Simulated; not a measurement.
# SO2: from bands to localised orbitals, part 2 of 4

Aim: build maximally localised Wannier functions for SO2 from several sets of trial orbitals, and check spreads and centres, and how well the models interpolate the bands. Plan: PBE, anion s p, 4×4×4; PBE, anion s p, 2×4×4; PBE, anion s p, 4×6×6; PBE, anion p, 4×4×4; PBE, all s p, disentangled, 4×4×4; r2SCAN, anion s p, 4×4×4; r2SCAN, all s p, disentangled, 4×4×4; r2SCAN, anion p, 4×4×4 (level, trial orbitals, Wannier mesh).

Plane waves, PAW. Earlier steps stand in the parts before.

### 4 PBE, anion s p, 4×6×6

Input file input.yaml:

```yaml
crystal:
  lattice:
    - [5.8552370776, 0.0, 0.0]
    - [0.0, 2.8948743535, 2.9954586826]
    - [0.0, -2.8948743535, 2.9954586826]
  atoms:
    - { symbol: S, position: [0.0, -0.006099607, -0.006099607] }
    - { symbol: S, position: [0.5, 0.493900393, 0.493900393] }
    - { symbol: O, position: [0.1438428396, 0.2750052196, 0.9670943875] }
    - { symbol: O, position: [0.8561571604, 0.9670943875, 0.2750052196] }
    - { symbol: O, position: [0.3561571604, 0.7750052196, 0.4670943875] }
    - { symbol: O, position: [0.6438428396, 0.4670943875, 0.7750052196] }
kpoints:
  mp_grid: { grid: [4, 6, 6] }
  band_path:
    path:
      - [[0.0, 0.0, 0.0], [0.0, 0.5, 0.5], [0.0, 0.5165075839755, 0.4834924160245]]
      - [[0.0, 0.4834924160245, -0.4834924160245], [0.0, 0.0, 0.0], [0.5, 0.0, 0.0], [0.5, 0.4834924160245, -0.4834924160245]]
      - [[0.5, 0.5165075839755, 0.4834924160245], [0.5, 0.5, 0.5], [0.0, 0.5, 0.5]]
      - [[0.0, 0.0, 0.0], [0.0, 0.5, -4.408409594318e-17], [0.5, 0.5, -4.408409594318e-17], [0.5, 0.0, 0.0], [0.5, 0.5, 0.5]]
    npoints: 10
hamiltonian:
  xc: pbe
scf:
  occupations: { method: fixed }
  n_extra_bands: 6
output:
  forces: false
  stress: false
  eigenvalues: true
  wannier:
    kmesh: [4, 6, 6]
    projections: [{ species: O, l: s, shell: 2 }, { species: O, l: p, shell: 2 }]
    minimise: true
    write_hr: true
    conv_tol: 1.0e-08
    max_iter: 3000
  write_density: true
  write_potential: true
  elf: true
  volumetric_format: npy
```

Launch:

```
> dft run input.yaml --threads 4 --pin off --max-ram 5529MiB --backend cpu --events-out ev --progress --plain --runs-dir out
```

The log of the run:

```text
Warning: RAYON_NUM_THREADS=4 ignored (pool sized by the plan → 4); use --threads N
scf.n_extra_bands = 6 over 18 filled bands (N_el = 36.0): the run solves 24 bands
Engine: dft, x86_64-unknown-linux-gnu
Pseudopotentials: kind: paw
Pseudopotential: S, paw, valence charge 6, recommended cutoff 420 eV (normal), S.paw
Pseudopotential: O, paw, valence charge 6, recommended cutoff 420 eV (normal), O.paw
Functional definition: PBE
  parameter kappa = 0.804
  parameter beta = 0.06672455060314922
  exchange = pbe_x(kappa = kappa, mu = beta*pi^2/3)
  correlation = pbe_c(beta = beta)
Crystal: 6 atoms, lattice volume = 101.547 Å³
Basis set: ecut = 420 eV, 1957 PW (Γ)
Bands: 24, of which v1, the nominal top of the filled ones, is band 18 counted from 1 (17 counted from 0)
Symmetry: 4 space group operations
Space group: Aea2 (ITA 41), of the structure as read, at distance tolerance 4.7e-5 Å
k-points: 39 of 144 (time reversal used)
Non-local potential: S, projectors of the file, l = 0: 2, l = 1: 2, l = 2: 2
Non-local potential: O, projectors of the file, l = 0: 2, l = 1: 2, l = 2: 1
PAW form: soft (Blöchl's): semilocal exchange-correlation on the pseudo side does not see the compensation charge
PAW one-centre angular grid: S, 110 points (default); XC on 64 Gauss nodes
PAW one-centre angular grid: O, 110 points (default); XC on 64 Gauss nodes
Initial density: superposition of atomic densities (neutral atoms: chi_scale 0, normalization atom), corrected by the library's trained network
Initial wavefunctions: pseudopotential atomic-orbital guess
Functional: x = pbe(κ = 0.804, μ = 0.2195149727645171), c = pbe(β = 0.06672455060314922)
SCF iter   1: F=—  HF=-4069.989296 eV  |F-HF|=—  |Δ(HF+E_count)|=         —  Δρ=5.58e-3  dr2=2.09e-2  ethr=1.77e-3  ⟨swp⟩=4.0  Hψ=4321  notcnv=0  defer=156
preconditioner: auto → Resta (q_TF=auto, 2.295 Å⁻¹)  ε∞=3.5  [insulator: Δε(μ)=2.531 eV  Ē_g=13.960 eV  n_scr=20 (ndim 8)  ℏωp=22.1 eV  f_vac=0.117  ε∞_Penn≈3.5]
SCF iter   2: F=—  HF=-4069.980133 eV  |F-HF|=—  |Δ(HF+E_count)|=   9.16e-3  Δρ=2.92e-3  dr2=4.33e-3  ethr=5.80e-5  ⟨swp⟩=2.1  Hψ=1756  notcnv=0  defer=156
SCF iter   3: F=—  HF=-4069.981606 eV  |F-HF|=—  |Δ(HF+E_count)|=   1.47e-3  Δρ=1.22e-3  dr2=8.99e-4  ethr=1.20e-5  ⟨swp⟩=2.3  Hψ=1488  notcnv=0  defer=156
SCF iter   4: F=—  HF=-4069.982283 eV  |F-HF|=—  |Δ(HF+E_count)|=   6.77e-4  Δρ=2.34e-4  dr2=3.74e-5  ethr=2.50e-6  ⟨swp⟩=2.0  Hψ=1476  notcnv=0  defer=156
SCF iter   5: F=—  HF=-4069.982322 eV  |F-HF|=—  |Δ(HF+E_count)|=   3.92e-5  Δρ=5.55e-5  dr2=2.99e-6  ethr=1.04e-7  ⟨swp⟩=2.0  Hψ=1359  notcnv=0  defer=132
SCF iter   6: F=—  HF=-4069.982323 eV  |F-HF|=—  |Δ(HF+E_count)|=   1.48e-6  Δρ=1.40e-5  dr2=1.99e-7  ethr=8.30e-9  ⟨swp⟩=2.0  Hψ=1410  notcnv=0  defer=146
SCF iter   7: F=-4069.982324 eV  HF=-4069.982324 eV  |F-HF|=9.47e-9  |Δ(HF+E_count)|=   2.29e-7  Δρ=2.14e-6  dr2=6.08e-9  ethr=2.78e-10  ⟨swp⟩=8.4  Hψ=3459  notcnv=0
SCF 1 converged in 7 iterations: F = -4069.982324 eV  dr2 = 6.08e-9
NSCF: frozen V_eff on 114 k-points
NSCF: frozen V_eff on 42 k-points
the Wannier pass solved 42 of the 144 points of its mesh, and has the states at the others by symmetry: states obtained by the crystal's operations at points that were solved too leave a residual of 1.78e-13 eV (read by the count's bands and the next), within 1.11e-5 eV
SCF converged after 7 iterations
Free energy (F): -4069.982324 eV
Harris-Foulkes:  -4069.982324 eV  (|F-HF|=9.47e-9)
Internal energy: -4069.982324 eV  (E = F + TS)
E sigma→0 (E₀):  -4069.982324 eV
Fermi energy:    0.801100 eV
--- Per-component energies (eV) ---
  E_band       = -241.574051
  E_kinetic    = 917.438313
  E_local      = -2333.393148  (includes V_loc(G=0)·N_el)
  E_nonlocal   = 250.858045
  E_hartree    = 811.712373
  E_xc         = -485.155051
  E_vxc        = -545.647544  (∫ρ·V_xc dr)
  E_paw        = -1833.703287  (= ΣΔE_a)
  E_vpaw       = -154.264994  (= ΣTr[D̂ρ^β])
  E_aug_tail   = 0.009628  (compensation charges beyond the density's cutoff)
  E_ewald      = -1397.749195
  E_smearing   = -0.000000  (= −TS)
  E_closure    = -0.000000  (closes the sum)
  Σ components = -4069.982324   (vs F -4069.982324, Δ=0.00e0)
--- Band table (eV; the first three rows and the last of 39) ---
  k-point 0: bands = ["-20.8571", "-20.5934", "-18.2135", "-18.1271", "-7.8053", "-7.1404", "-4.6835", "-4.4621", "-4.0600", "-3.8916", "-3.7041", "-3.4384", "-1.8127", "-0.8755", "-0.6502", "-0.4860", "-0.3845", "0.0628", "3.3386", "3.7745", "7.9110", "8.7840", "9.7097", "10.6880"]
  k-point 1: bands = ["-20.8311", "-20.6016", "-18.2112", "-18.1375", "-7.8463", "-7.2979", "-4.6277", "-4.4523", "-4.1282", "-4.0291", "-3.5998", "-3.3673", "-1.6704", "-0.9145", "-0.6622", "-0.5582", "-0.2109", "0.1014", "3.4578", "3.7978", "7.9788", "8.8227", "9.5273", "10.3801"]
  k-point 2: bands = ["-20.7653", "-20.6315", "-18.2032", "-18.1619", "-7.9002", "-7.6095", "-4.5485", "-4.4587", "-4.1830", "-4.1550", "-3.4753", "-3.3255", "-1.4098", "-1.0325", "-0.6719", "-0.6032", "0.0395", "0.1746", "3.7497", "3.8960", "8.1987", "8.9457", "9.0661", "9.8074"]
  k-point 38: bands = ["-20.6500", "-20.6500", "-18.2046", "-18.2046", "-8.1141", "-8.1141", "-4.6796", "-4.6796", "-3.9571", "-3.9571", "-3.5396", "-3.5396", "-1.2155", "-1.2155", "-0.4779", "-0.4779", "0.6395", "0.6395", "4.2828", "4.2828", "8.3090", "8.3090", "8.9177", "8.9177"]
Wannier search: line search 1 of at most 3000: gauge-dependent spread (as the search counts it) 2.7738316 Å², largest recent change 1.4e0 Å² and fall left 3.8e-2 Å² against conv_tol 1.0e-8 Å², 0 stops escaped
```

It took 3.2 s on 4 threads of Intel Xeon 6975P-C (Granite Rapids), shared host; peak memory 0.47 GiB.

wannier.win names the bands that the functions span: 1-6, combinations of 7-18 (counted from 1; 18 are filled). Combinations are drawn from entangled bands, so such a model needn't follow any one band.

The head of wannier.spreads.toml:

```toml
omega_i_ang2 = 12.039703469206074
omega_d_ang2 = 0.007832343727505225
omega_od_ang2 = 1.9287076967458823
omega_total_ang2 = 13.976243509679461
least_projectability = 0.5585400686172767
b_vectors_match_mmn = true
n_iter = 23
converged = true
rejected_fitted_steps = 0
```

The functions (centres in Å, on-site energies from the top of the filled bands):

```
 n      x       y      z  spread (Å²)  on-site (eV)  nearest atoms  distance (Å)
 1  0.993  -1.844  3.546        0.822        -7.567             O3          0.28
 2  4.862   1.844  3.546        0.822        -7.567             O4          0.28
 3  1.935   1.051  3.546        0.822        -7.567             O5          0.28
 4  3.921  -1.051  3.546        0.822        -7.567             O6          0.28
 5  0.464  -2.273  3.229        0.877       -10.817             O3          0.68
 6  0.499  -2.090  3.791        0.926        -7.493             O3          0.36
 7  0.807  -2.436  3.638        0.868        -7.309             O3          0.44
 8  5.392   2.273  3.229        0.877       -10.817             O4          0.68
 9  5.356   2.090  3.791        0.926        -7.493             O4          0.36
10  5.049   2.436  3.638        0.868        -7.309             O4          0.44
11  2.464   0.622  3.229        0.877       -10.817             O5          0.68
12  2.429   0.804  3.791        0.926        -7.493             O5          0.36
13  2.121   0.459  3.638        0.868        -7.309             O5          0.44
14  3.391  -0.622  3.229        0.877       -10.817             O6          0.68
15  3.426  -0.804  3.791        0.926        -7.493             O6          0.36
16  3.734  -0.459  3.638        0.868        -7.309             O6          0.44
```

Along the path each interpolated band stays within 0.01, 0.01, 0.01, 0.01, 0.01, 0.01, 0.25, 0.25, 0.20, 0.27, 1.04, 1.04 and so on, 0.18 at most for the rest, eV of the nearest computed level, from the lowest band up.

Misses of an eV or more mean that the model does not follow those bands.

### 5 PBE, anion p, 4×4×4

input.yaml, as its differences from that of step 4:

```diff
@@ -31,4 +31,4 @@
   wannier:
-    kmesh: [4, 6, 6]
-    projections: [{ species: O, l: s, shell: 2 }, { species: O, l: p, shell: 2 }]
+    kmesh: [4, 4, 4]
+    projections: [{ species: O, l: p, shell: 2 }]
     minimise: true
@@ -37,5 +37 @@
     max_iter: 3000
-  write_density: true
-  write_potential: true
-  elf: true
-  volumetric_format: npy
```

Launch:

```
> dft run input.yaml --threads 4 --pin off --max-ram 5529MiB --backend cpu --events-out ev --progress --plain --runs-dir out
```

The log of the run:

```text
Warning: RAYON_NUM_THREADS=4 ignored (pool sized by the plan → 4); use --threads N
scf.n_extra_bands = 6 over 18 filled bands (N_el = 36.0): the run solves 24 bands
[... 9 set-up lines as earlier in the session ...]
Crystal: 6 atoms, lattice volume = 101.547 Å³
Basis set: ecut = 420 eV, 1957 PW (Γ)
Bands: 24, of which v1, the nominal top of the filled ones, is band 18 counted from 1 (17 counted from 0)
[... 2 set-up lines as earlier in the session ...]
k-points: 39 of 144 (time reversal used)
[... 8 set-up lines as earlier in the session ...]
SCF iter   1: F=—  HF=-4069.989296 eV  |F-HF|=—  |Δ(HF+E_count)|=         —  Δρ=5.58e-3  dr2=2.09e-2  ethr=1.77e-3  ⟨swp⟩=4.0  Hψ=4321  notcnv=0  defer=156
preconditioner: auto → Resta (q_TF=auto, 2.295 Å⁻¹)  ε∞=3.5  [insulator: Δε(μ)=2.531 eV  Ē_g=13.960 eV  n_scr=20 (ndim 8)  ℏωp=22.1 eV  f_vac=0.117  ε∞_Penn≈3.5]
SCF iter   2: F=—  HF=-4069.980133 eV  |F-HF|=—  |Δ(HF+E_count)|=   9.16e-3  Δρ=2.92e-3  dr2=4.33e-3  ethr=5.80e-5  ⟨swp⟩=2.1  Hψ=1756  notcnv=0  defer=156
SCF iter   3: F=—  HF=-4069.981606 eV  |F-HF|=—  |Δ(HF+E_count)|=   1.47e-3  Δρ=1.22e-3  dr2=8.99e-4  ethr=1.20e-5  ⟨swp⟩=2.3  Hψ=1488  notcnv=0  defer=156
SCF iter   4: F=—  HF=-4069.982283 eV  |F-HF|=—  |Δ(HF+E_count)|=   6.77e-4  Δρ=2.34e-4  dr2=3.74e-5  ethr=2.50e-6  ⟨swp⟩=2.0  Hψ=1476  notcnv=0  defer=156
SCF iter   5: F=—  HF=-4069.982322 eV  |F-HF|=—  |Δ(HF+E_count)|=   3.92e-5  Δρ=5.55e-5  dr2=2.99e-6  ethr=1.04e-7  ⟨swp⟩=2.0  Hψ=1359  notcnv=0  defer=132
SCF iter   6: F=—  HF=-4069.982323 eV  |F-HF|=—  |Δ(HF+E_count)|=   1.48e-6  Δρ=1.40e-5  dr2=1.99e-7  ethr=8.30e-9  ⟨swp⟩=2.0  Hψ=1410  notcnv=0  defer=146
SCF iter   7: F=-4069.982324 eV  HF=-4069.982324 eV  |F-HF|=9.47e-9  |Δ(HF+E_count)|=   2.29e-7  Δρ=2.14e-6  dr2=6.08e-9  ethr=2.78e-10  ⟨swp⟩=8.4  Hψ=3459  notcnv=0
SCF 1 converged in 7 iterations: F = -4069.982324 eV  dr2 = 6.08e-9
NSCF: frozen V_eff on 114 k-points
NSCF: frozen V_eff on 24 k-points
the Wannier pass solved 24 of the 64 points of its mesh, and has the states at the others by symmetry: states obtained by the crystal's operations at points that were solved too leave a residual of 2.49e-13 eV (read by the count's bands and the next), within 1.11e-5 eV
SCF converged after 7 iterations
Free energy (F): -4069.982324 eV
Harris-Foulkes:  -4069.982324 eV  (|F-HF|=9.47e-9)
Internal energy: -4069.982324 eV  (E = F + TS)
E sigma→0 (E₀):  -4069.982324 eV
Fermi energy:    0.801100 eV
--- Per-component energies (eV) ---
  E_band       = -241.574051
  E_kinetic    = 917.438313
  E_local      = -2333.393148  (includes V_loc(G=0)·N_el)
  E_nonlocal   = 250.858045
  E_hartree    = 811.712373
  E_xc         = -485.155051
  E_vxc        = -545.647544  (∫ρ·V_xc dr)
  E_paw        = -1833.703287  (= ΣΔE_a)
  E_vpaw       = -154.264994  (= ΣTr[D̂ρ^β])
  E_aug_tail   = 0.009628  (compensation charges beyond the density's cutoff)
  E_ewald      = -1397.749195
  E_smearing   = -0.000000  (= −TS)
  E_closure    = -0.000000  (closes the sum)
  Σ components = -4069.982324   (vs F -4069.982324, Δ=0.00e0)
--- Band table (eV; the first three rows and the last of 39) ---
  k-point 0: bands = ["-20.8571", "-20.5934", "-18.2135", "-18.1271", "-7.8053", "-7.1404", "-4.6835", "-4.4621", "-4.0600", "-3.8916", "-3.7041", "-3.4384", "-1.8127", "-0.8755", "-0.6502", "-0.4860", "-0.3845", "0.0628", "3.3386", "3.7745", "7.9110", "8.7840", "9.7097", "10.6880"]
  k-point 1: bands = ["-20.8311", "-20.6016", "-18.2112", "-18.1375", "-7.8463", "-7.2979", "-4.6277", "-4.4523", "-4.1282", "-4.0291", "-3.5998", "-3.3673", "-1.6704", "-0.9145", "-0.6622", "-0.5582", "-0.2109", "0.1014", "3.4578", "3.7978", "7.9788", "8.8227", "9.5273", "10.3801"]
  k-point 2: bands = ["-20.7653", "-20.6315", "-18.2032", "-18.1619", "-7.9002", "-7.6095", "-4.5485", "-4.4587", "-4.1830", "-4.1550", "-3.4753", "-3.3255", "-1.4098", "-1.0325", "-0.6719", "-0.6032", "0.0395", "0.1746", "3.7497", "3.8960", "8.1987", "8.9457", "9.0661", "9.8074"]
  k-point 38: bands = ["-20.6500", "-20.6500", "-18.2046", "-18.2046", "-8.1141", "-8.1141", "-4.6796", "-4.6796", "-3.9571", "-3.9571", "-3.5396", "-3.5396", "-1.2155", "-1.2155", "-0.4779", "-0.4779", "0.6395", "0.6395", "4.2828", "4.2828", "8.3090", "8.3090", "8.9177", "8.9177"]
Wannier search: line search 1 of at most 3000: gauge-dependent spread (as the search counts it) 1.0546530 Å², largest recent change 2.9e-1 Å² and fall left 2.6e-3 Å² against conv_tol 1.0e-8 Å², 0 stops escaped
```

Wall time 2.6 s (4 threads of Intel Xeon 6975P-C (Granite Rapids), shared host); peak memory 0.46 GiB.

wannier.win, as written (k points left out):

```
! dft wannier90 interface
! projections by site (counted from 0) and shell: 2 2P, 3 2P, 4 2P, 5 2P
! states of the run's bands (counted from 1): 7-18
! their least projectability: 0.2341
num_bands = 12
num_wann  = 12
num_iter  = 2000
conv_tol = 1e-8
conv_window = 5
guiding_centres = true
write_hr = true

begin unit_cell_cart
Ang
  5.8552370776  0.0  0.0
  0.0  2.8948743535  2.9954586826
  0.0  -2.8948743535  2.9954586826
end unit_cell_cart

begin atoms_frac
S  0.0  -0.006099607  -0.006099607
S  0.5  0.493900393  0.493900393
O  0.1438428396  0.2750052196  0.9670943875
O  0.8561571604  0.9670943875  0.2750052196
O  0.3561571604  0.7750052196  0.4670943875
O  0.6438428396  0.4670943875  0.7750052196
end atoms_frac

mp_grid = 4 4 4
```

wannier.win names the bands that the functions span: 7-18 (counted from 1; 18 are filled).

The head of wannier.spreads.toml:

```toml
omega_i_ang2 = 13.65102359484223
omega_d_ang2 = 0.014438606448456223
omega_od_ang2 = 0.8362551478605592
omega_total_ang2 = 14.501717349151244
least_projectability = 0.23410080888115
b_vectors_match_mmn = true
n_iter = 16
converged = true
rejected_fitted_steps = 0
```

The functions (centres in Å, on-site energies from the top of the filled bands):

```
 n      x       y      z  spread (Å²)  on-site (eV)  nearest atoms  distance (Å)
 1  0.764  -2.086  3.613        0.840        -2.459             O3          0.16
 2  0.694  -2.366  3.482        1.314        -3.404             O3          0.46
 3  0.453  -2.196  3.449        1.472        -3.391             O3          0.51
 4  5.092   2.086  3.613        0.840        -2.459             O4          0.16
 5  5.161   2.366  3.482        1.314        -3.404             O4          0.46
 6  5.403   2.196  3.449        1.472        -3.391             O4          0.51
 7  2.164   0.809  3.613        0.840        -2.459             O5          0.16
 8  2.234   0.529  3.482        1.314        -3.404             O5          0.46
 9  2.475   0.699  3.449        1.472        -3.391             O5          0.51
10  3.691  -0.809  3.613        0.840        -2.459             O6          0.16
11  3.622  -0.529  3.482        1.314        -3.404             O6          0.46
12  3.380  -0.699  3.449        1.472        -3.391             O6          0.51
```

The largest hoppings ⟨m, 0|H|n, R⟩, one of each Hermitian pair (signs follow the phases of the functions):

```
m   n       R  distance (Å)  t (eV)
9  12   0 0 0          1.67  -1.441
6   3  1 1 -1          1.67  -1.441
8  11   0 0 0          1.74  -1.400
5   2  1 1 -1          1.74  -1.400
7  10   0 0 0          2.22  -1.037
4   1  1 1 -1          2.22  -1.037
9  10   0 0 0          1.94   0.834
4   3  1 1 -1          1.94   0.834
7  12   0 0 0          1.94  -0.834
6   1  1 1 -1          1.94  -0.834
5   1  1 1 -1          1.98  -0.713
4   2  1 1 -1          1.98   0.713
7  11   0 0 0          1.98   0.713
8  10   0 0 0          1.98  -0.713
```

Interpolated bands at the corners of the path, eV from the top of the filled bands (the lowest 4 left out):

```
point     e5     e6     e7     e8     e9    e10    e11    e12
    Γ  -4.51  -4.24  -2.61  -1.68  -1.45  -1.29  -1.19  -0.74
    Y  -4.74  -4.25  -2.57  -1.48  -1.37  -1.02  -0.25   0.00
  C_0  -4.73  -4.26  -2.57  -1.48  -1.37  -1.02  -0.25   0.00
  Σ_0  -4.73  -4.26  -2.57  -1.48  -1.37  -1.02  -0.25   0.00
    Γ  -4.51  -4.24  -2.61  -1.68  -1.45  -1.29  -1.19  -0.74
    Z  -4.09  -4.09  -2.17  -2.17  -1.75  -1.75  -0.75  -0.75
  A_0  -4.34  -4.34  -2.02  -2.02  -1.28  -1.28  -0.16  -0.16
  E_0  -4.34  -4.34  -2.02  -2.02  -1.28  -1.28  -0.16  -0.16
    T  -4.34  -4.34  -2.02  -2.02  -1.28  -1.28  -0.16  -0.16
    Y  -4.74  -4.25  -2.57  -1.48  -1.37  -1.02  -0.25   0.00
    Γ  -4.51  -4.24  -2.61  -1.68  -1.45  -1.29  -1.19  -0.74
    S  -4.18  -4.18  -2.00  -2.00  -1.45  -1.45  -0.62  -0.62
    R  -4.41  -4.41  -2.01  -2.01  -1.38  -1.38  -0.60  -0.60
    Z  -4.09  -4.09  -2.17  -2.17  -1.75  -1.75  -0.75  -0.75
    T  -4.34  -4.34  -2.02  -2.02  -1.28  -1.28  -0.16  -0.16
```

Along the path each interpolated band stays within 0.00, 0.00, 0.00, 0.00, 0.00, 0.00, 0.00, 0.00, 0.00, 0.00, 0.00, 0.00 eV of the nearest computed level, from the lowest band up.

The least projectability is 0.23: some state is hardly reached by the trial orbitals.

(Continued in part 3 of 4.)
